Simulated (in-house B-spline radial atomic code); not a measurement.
# Rn⁵³⁺: excited configurations

How much energy does it take to promote electrons of Rn⁵³⁺ to other shells? Each configuration is solved by itself and compared with the reference.

Method: Dirac-Hartree-Fock, average of configuration, Fermi nucleus, basis-set limit. Code: in-house B-spline radial atomic code version 1.

## Step 1: Starting point

- element: radon (Z = 86)
- charge: +53
- electrons: 33
- configuration: [Ar] 3d10 4s2 4p3
- Hamiltonian: Dirac-Coulomb
- nucleus: Fermi, rms radius 5.691 fm

Outer shells as boxes (Hund's rule):

[Ar] 3d10 4s2 4p3
```
[Ar] core
3d [↑↓][↑↓][↑↓][↑↓][↑↓]
4s [↑↓]
4p [↑ ][↑ ][↑ ]
```

The boxes draw the filling by Hund's rule, which heavy ions in jj coupling don't follow; these runs average over all states of the configuration.

Settings, as recorded:

```ini
Z = 86
electrons = 33.0
configuration = [Ar] 3d10 4s2 4p3
hamiltonian = dirac
method = hf
spin_polarised = False
nucleus = fermi
rms_radius = 5.6915
mass_number = 222
atomic_mass = 222.017576017
speed_of_light = 137.035999084
```

This reference run was done before. Its total energy is -21448.807234 hartree, and its levels are (the highest eight at most):

| orbital | occupation | energy (eV) | <r> (bohr) |
| --- | --- | --- | --- |
| 3s1/2 | 2 | -7319.58 | 0.1596 |
| 3p1/2 | 2 | -7005.04 | 0.1505 |
| 3p3/2 | 4 | -6347.61 | 0.1662 |
| 3d3/2 | 4 | -5858.72 | 0.1437 |
| 3d5/2 | 6 | -5720.85 | 0.1485 |
| 4s1/2 | 2 | -3506.51 | 0.3193 |
| 4p1/2 | 1 | -3372.28 | 0.3143 |
| 4p3/2 | 2 | -3153.87 | 0.3367 |

## Step 2: Run with [Ne] 3s2 3p5 3d10 4s2 4p4

Changes to the settings of step 1:

```diff
@@ -2,3 +2,3 @@
 electrons = 33.0
-configuration = [Ar] 3d10 4s2 4p3
+configuration = [Ne] 3s2 3p5 3d10 4s2 4p4
 hamiltonian = dirac
```

From the run's result record (rounded, not every field):

```text
{
  "status": "converged",
  "scf [iteration, energy, orbital gradient]": [
    [1, -21191.0170051, 10.9],
    [2, -21324.5992759, 1.48],
    [3, -21326.4175887, 0.647],
    [4, -21326.7666612, 0.284],
    [5, -21326.8477377, 0.0356],
    [6, -21326.849088, 0.000267],
    [7, -21326.8490881, 7.77e-06],
    [8, -21326.8490881, 1.03e-07]
  ],
  "energy [hartree]": {"total": -21326.8490881, "kinetic": 25613.2750501, "nuclear": -50457.4091161, "coulomb": 3808.00075983, "exact_exchange": -290.71578188},
  "breit [hartree]": {"gaunt": 30.97468, "retardation": -3.175304, "frequency_dependence": -0.6950801},
  "qed [hartree]": {"self_energy": 25.46109, "uehling": -5.764879, "wichmann_kroll": 0.2826767},
  "recoil [hartree]": 0.03303165,
  "total_with_corrections [hartree]": -21279.7328734,
  "orbitals [hartree, bohr; first row names the columns]": [
    ["name", "occ", "eps", "<r>"],
    ["1s1/2", 2.0, -3753.3906, 0.015041],
    ["2s1/2", 2.0, -778.94909, 0.062362],
    ["2p1/2", 2.0, -752.88246, 0.051018],
    ["2p3/2", 4.0, -651.22948, 0.060359],
    ["3s1/2", 2.0, -270.43198, 0.1592],
    ["3p1/2", 1.6667, -259.34755, 0.14977],
    ["3p3/2", 3.3333, -235.06181, 0.16525],
    ["3d3/2", 4.0, -217.18114, 0.14315],
    ["3d5/2", 6.0, -212.08403, 0.14784],
    ["4s1/2", 2.0, -129.73372, 0.31797],
    ["4p1/2", 1.3333, -124.6324, 0.31325],
    ["4p3/2", 2.6667, -116.50498, 0.33556]
  ],
  "sum_r [bohr^k]": {"-1": 586.801, "1": 5.025248, "2": 1.205146},
  "energy_minus_base [hartree]": 121.958146,
  "energy_minus_base_with_corrections [hartree]": 121.649615
}
```

It took 0.49 s on 1 thread, shared host.

energy_minus_base is the energy less that of the reference run.

Radial density 4πr²n(r) and radial functions P(r) = rR(r):

| r (bohr) | 4πr²n | 3p3/2 | 4p3/2 |
| --- | --- | --- | --- |
| 0.00119 | 20.48 | 0.0133 | 0.0079 |
| 0.00171 | 33.01 | 0.0258 | 0.0153 |
| 0.00246 | 51.16 | 0.0498 | 0.0295 |
| 0.00354 | 74.91 | 0.0948 | 0.0562 |
| 0.00508 | 101.0 | 0.1760 | 0.1042 |
| 0.00730 | 122.1 | 0.3176 | 0.1878 |
| 0.0105 | 128.3 | 0.5491 | 0.3239 |
| 0.0151 | 118.3 | 0.8885 | 0.5216 |
| 0.0217 | 112.3 | 1.2993 | 0.7549 |
| 0.0312 | 134.5 | 1.6171 | 0.9166 |
| 0.0448 | 159.5 | 1.4914 | 0.7854 |
| 0.0644 | 137.4 | 0.5306 | 0.1354 |
| 0.0926 | 121.5 | -1.1766 | -0.8651 |
| 0.133 | 137.4 | -2.5638 | -1.2601 |
| 0.191 | 79.52 | -2.4158 | -0.0747 |
| 0.275 | 36.13 | -1.1222 | 1.7391 |
| 0.395 | 19.31 | -0.2211 | 1.8359 |
| 0.568 | 1.865 | -0.0129 | 0.6341 |
| 0.817 | 0.01442 | -0.0001 | 0.0608 |
| 1.17 | 3.993e-06 | 0.0000 | 0.0011 |

On the record's full grid the radial density has clear maxima near r = 0.011, 0.045, 0.13 bohr.

X-ray form factor of the spherical density:

| sinθ/λ (1/Å) | f (electrons) |
| --- | --- |
| 0 | 33.000 |
| 0.1 | 32.911 |
| 0.2 | 32.648 |
| 0.3 | 32.219 |
| 0.4 | 31.635 |
| 0.6 | 30.077 |
| 0.8 | 28.140 |
| 1 | 26.003 |
| 1.4 | 21.744 |
| 1.8 | 18.099 |
| 2.5 | 13.435 |
| 4 | 7.461 |
| 6 | 4.704 |

## Step 3: [Ar] 3d9 4s2 4p3 6d1

Changes to the settings of step 2:

```diff
@@ -2,3 +2,3 @@
 electrons = 33.0
-configuration = [Ne] 3s2 3p5 3d10 4s2 4p4
+configuration = [Ar] 3d9 4s2 4p3 6d1
 hamiltonian = dirac
```

Main fields:

```text
{
  "status": "converged",
  "scf [iteration, energy, orbital gradient]": [
    [1, -21148.861139, 10.9],
    [2, -21279.3178065, 1.34],
    [3, -21281.1660044, 0.588],
    [4, -21281.5197178, 0.258],
    [5, -21281.6011251, 0.0318],
    [6, -21281.60256, 0.000195],
    [7, -21281.60256, 4.83e-06],
    [8, -21281.60256, 5.61e-08]
  ],
  "energy [hartree]": {"total": -21281.60256, "kinetic": 25587.5097934, "nuclear": -50321.3568043, "coulomb": 3740.78317943, "exact_exchange": -288.538728612},
  "breit [hartree]": {"gaunt": 31.0723, "retardation": -3.188258, "frequency_dependence": -0.7073415},
  "qed [hartree]": {"self_energy": 25.49852, "uehling": -5.768586, "wichmann_kroll": 0.2828962},
  "recoil [hartree]": 0.03305139,
  "total_with_corrections [hartree]": -21234.3799706,
  "orbitals [hartree, bohr; first row names the columns]": [
    ["name", "occ", "eps", "<r>"],
    ["1s1/2", 2.0, -3755.2418, 0.015042],
    ["2s1/2", 2.0, -781.36471, 0.06236],
    ["2p1/2", 2.0, -755.2677, 0.05098],
    ["2p3/2", 4.0, -653.64794, 0.060298],
    ["3s1/2", 2.0, -272.72744, 0.159],
    ["3p1/2", 2.0, -261.25092, 0.1499],
    ["3p3/2", 4.0, -236.86512, 0.16541],
    ["3d3/2", 3.6, -219.45992, 0.14286],
    ["3d5/2", 5.4, -214.32813, 0.14754],
    ["4s1/2", 2.0, -130.87076, 0.3169],
    ["4p1/2", 1.0, -125.9861, 0.31169],
    ["4p3/2", 2.0, -117.79731, 0.33376],
    ["6d3/2", 0.4, -45.115472, 0.8443],
    ["6d5/2", 0.6, -44.674504, 0.85324]
  ],
  "sum_r [bohr^k]": {"-1": 585.219, "1": 5.551049, "2": 1.896238},
  "energy_minus_base [hartree]": 167.204674,
  "energy_minus_base_with_corrections [hartree]": 167.002518
}
```

Run time: 0.58 s. Hardware: 1 thread, shared host.

## Step 4: [Ar] 3d10 4s1 4p3 8f1

Changes to the settings of step 3:

```diff
@@ -2,3 +2,3 @@
 electrons = 33.0
-configuration = [Ar] 3d9 4s2 4p3 6d1
+configuration = [Ar] 3d10 4s1 4p3 8f1
 hamiltonian = dirac
```

Main fields:

```text
{
  "status": "converged",
  "scf [iteration, energy, orbital gradient]": [
    [1, -21208.1949863, 10.8],
    [2, -21341.1149396, 1.49],
    [3, -21343.1242667, 0.653],
    [4, -21343.5041464, 0.286],
    [5, -21343.5902864, 0.0347],
    [6, -21343.5919113, 0.000198],
    [7, -21343.5919114, 3.35e-06],
    [8, -21343.5919114, 4.71e-08]
  ],
  "energy [hartree]": {"total": -21343.5919114, "kinetic": 25621.2500743, "nuclear": -50466.2944334, "coulomb": 3795.4259042, "exact_exchange": -293.973456491},
  "breit [hartree]": {"gaunt": 31.17795, "retardation": -3.201639, "frequency_dependence": -0.7092551},
  "qed [hartree]": {"self_energy": 25.36238, "uehling": -5.738014, "wichmann_kroll": 0.2814609},
  "recoil [hartree]": 0.03287563,
  "total_with_corrections [hartree]": -21296.3861563,
  "orbitals [hartree, bohr; first row names the columns]": [
    ["name", "occ", "eps", "<r>"],
    ["1s1/2", 2.0, -3752.9371, 0.015042],
    ["2s1/2", 2.0, -778.85211, 0.062388],
    ["2p1/2", 2.0, -752.80933, 0.050996],
    ["2p3/2", 4.0, -651.21272, 0.06033],
    ["3s1/2", 2.0, -271.35062, 0.15961],
    ["3p1/2", 2.0, -259.90786, 0.15038],
    ["3p3/2", 4.0, -235.69447, 0.16597],
    ["3d3/2", 4.0, -217.82111, 0.14354],
    ["3d5/2", 6.0, -212.73809, 0.14827],
    ["4s1/2", 1.0, -130.83704, 0.31795],
    ["4p1/2", 1.0, -125.60881, 0.31312],
    ["4p3/2", 2.0, -117.50499, 0.33539],
    ["8f5/2", 0.42857, -23.66353, 1.5992],
    ["8f7/2", 0.57143, -23.60122, 1.6039]
  ],
  "sum_r [bohr^k]": {"-1": 586.9038, "1": 6.14956, "2": 3.894595},
  "energy_minus_base [hartree]": 105.215323,
  "energy_minus_base_with_corrections [hartree]": 104.996332
}
```

Run time: 0.72 s. Hardware: 1 thread, shared host.

## Step 5: Configuration [Ne] 3s2 3p5 3d10 4s2 4p3 8f1

Changes to the settings of step 4:

```diff
@@ -2,3 +2,3 @@
 electrons = 33.0
-configuration = [Ar] 3d10 4s1 4p3 8f1
+configuration = [Ne] 3s2 3p5 3d10 4s2 4p3 8f1
 hamiltonian = dirac
```

Main fields:

```text
{
  "status": "converged",
  "scf [iteration, energy, orbital gradient]": [
    [1, -21093.8754008, 11.0],
    [2, -21229.0832885, 1.49],
    [3, -21230.9014471, 0.648],
    [4, -21231.25093, 0.283],
    [5, -21231.3321231, 0.0357],
    [6, -21231.3334785, 0.00026],
    [7, -21231.3334786, 7.47e-06],
    [8, -21231.3334786, 7.9e-08]
  ],
  "energy [hartree]": {"total": -21231.3334786, "kinetic": 25506.5371953, "nuclear": -50176.642549, "coulomb": 3725.94528946, "exact_exchange": -287.173414409},
  "breit [hartree]": {"gaunt": 30.8067, "retardation": -3.148811, "frequency_dependence": -0.689021},
  "qed [hartree]": {"self_energy": 25.44886, "uehling": -5.764645, "wichmann_kroll": 0.2826444},
  "recoil [hartree]": 0.03298214,
  "total_with_corrections [hartree]": -21184.3647719,
  "orbitals [hartree, bohr; first row names the columns]": [
    ["name", "occ", "eps", "<r>"],
    ["1s1/2", 2.0, -3756.5615, 0.015041],
    ["2s1/2", 2.0, -781.75064, 0.062348],
    ["2p1/2", 2.0, -755.73967, 0.051007],
    ["2p3/2", 4.0, -654.02904, 0.060344],
    ["3s1/2", 2.0, -272.81914, 0.15908],
    ["3p1/2", 1.6667, -261.74683, 0.1498],
    ["3p3/2", 3.3333, -237.41152, 0.16527],
    ["3d3/2", 4.0, -219.635, 0.14296],
    ["3d5/2", 6.0, -214.52202, 0.14765],
    ["4s1/2", 2.0, -131.36323, 0.31691],
    ["4p1/2", 1.0, -126.4638, 0.31188],
    ["4p3/2", 2.0, -118.27315, 0.33396],
    ["8f5/2", 0.42857, -23.714395, 1.5957],
    ["8f7/2", 0.57143, -23.651421, 1.6005]
  ],
  "sum_r [bohr^k]": {"-1": 583.5362, "1": 6.286664, "2": 3.957252},
  "energy_minus_base [hartree]": 217.473755,
  "energy_minus_base_with_corrections [hartree]": 217.017717
}
```

It took 0.72 s on 1 thread, shared host.

## Step 6: Configuration [Ne] 3s2 3p5 3d10 4s2 4p3 5d1

Changes to the settings of step 5:

```diff
@@ -2,3 +2,3 @@
 electrons = 33.0
-configuration = [Ne] 3s2 3p5 3d10 4s2 4p3 8f1
+configuration = [Ne] 3s2 3p5 3d10 4s2 4p3 5d1
 hamiltonian = dirac
```

Main fields:

```text
{
  "status": "converged",
  "scf [iteration, energy, orbital gradient]": [
    [1, -21137.3722666, 11.0],
    [2, -21271.1107536, 1.5],
    [3, -21273.243247, 0.643],
    [4, -21273.645539, 0.277],
    [5, -21273.7360934, 0.0387],
    [6, -21273.7378822, 0.00031],
    [7, -21273.7378823, 5.14e-06],
    [8, -21273.7378823, 5.91e-08]
  ],
  "energy [hartree]": {"total": -21273.7378823, "kinetic": 25549.7990504, "nuclear": -50304.2357798, "coulomb": 3768.24216307, "exact_exchange": -287.543315897},
  "breit [hartree]": {"gaunt": 30.84279, "retardation": -3.155912, "frequency_dependence": -0.6889576},
  "qed [hartree]": {"self_energy": 25.44768, "uehling": -5.764223, "wichmann_kroll": 0.282624},
  "recoil [hartree]": 0.03300818,
  "total_with_corrections [hartree]": -21226.7408703,
  "orbitals [hartree, bohr; first row names the columns]": [
    ["name", "occ", "eps", "<r>"],
    ["1s1/2", 2.0, -3755.0675, 0.015041],
    ["2s1/2", 2.0, -780.30766, 0.062353],
    ["2p1/2", 2.0, -754.28119, 0.051011],
    ["2p3/2", 4.0, -652.58521, 0.06035],
    ["3s1/2", 2.0, -271.53851, 0.15913],
    ["3p1/2", 1.6667, -260.4524, 0.14987],
    ["3p3/2", 3.3333, -236.13988, 0.16535],
    ["3d3/2", 4.0, -218.33242, 0.14304],
    ["3d5/2", 6.0, -213.22662, 0.14772],
    ["4s1/2", 2.0, -130.27197, 0.31725],
    ["4p1/2", 1.0, -125.36852, 0.31224],
    ["4p3/2", 2.0, -117.20015, 0.33443],
    ["5d3/2", 0.4, -66.562837, 0.55583],
    ["5d5/2", 0.6, -65.768346, 0.56329]
  ],
  "sum_r [bohr^k]": {"-1": 585.0199, "1": 5.251793, "2": 1.435309},
  "energy_minus_base [hartree]": 175.069352,
  "energy_minus_base_with_corrections [hartree]": 174.641618
}
```

It took 0.53 s on 1 thread, shared host.

## Step 7: Energies above the reference

| net move | configuration | energy above the reference (eV) | with Breit, QED, recoil (eV) | largest <r> (bohr) |
| --- | --- | --- | --- | --- |
| 4s → 8f | [Ar] 3d10 4s1 4p3 8f1 | 2863.05 | 2857.10 | 1.60 |
| 3p → 4p | [Ne] 3s2 3p5 3d10 4s2 4p4 | 3318.65 | 3310.25 | 0.336 |
| 3d → 6d | [Ar] 3d9 4s2 4p3 6d1 | 4549.87 | 4544.37 | 0.853 |
| 3p → 5d | [Ne] 3s2 3p5 3d10 4s2 4p3 5d1 | 4763.88 | 4752.24 | 0.563 |
| 3p → 8f | [Ne] 3s2 3p5 3d10 4s2 4p3 8f1 | 5917.76 | 5905.35 | 1.60 |

Quantum defects of the promoted electron, δ = n − ζ/√(−2ε) with ζ = 54 and ε its orbital energy in hartree:

| promotion | δ |
| --- | --- |
| 4s → 8f | 0.145 |
| 3d → 6d | 0.298 |
| 3p → 5d | 0.303 |
| 3p → 8f | 0.153 |

The lowest of them is 4s → 8f at 2863.05 eV and the highest 3p → 8f at 5917.76 eV. Koopmans' estimate of the ionisation threshold is 3153.87 eV; 4 configurations exceed it by over 2 % and could autoionise. Two partly filled shells share a symmetry and can mix in the average, which may lower the energy, for: 3p → 4p; 3d → 6d; 3p → 5d; 3p → 8f. These are averages over configurations, without correlation, not spectroscopic levels.
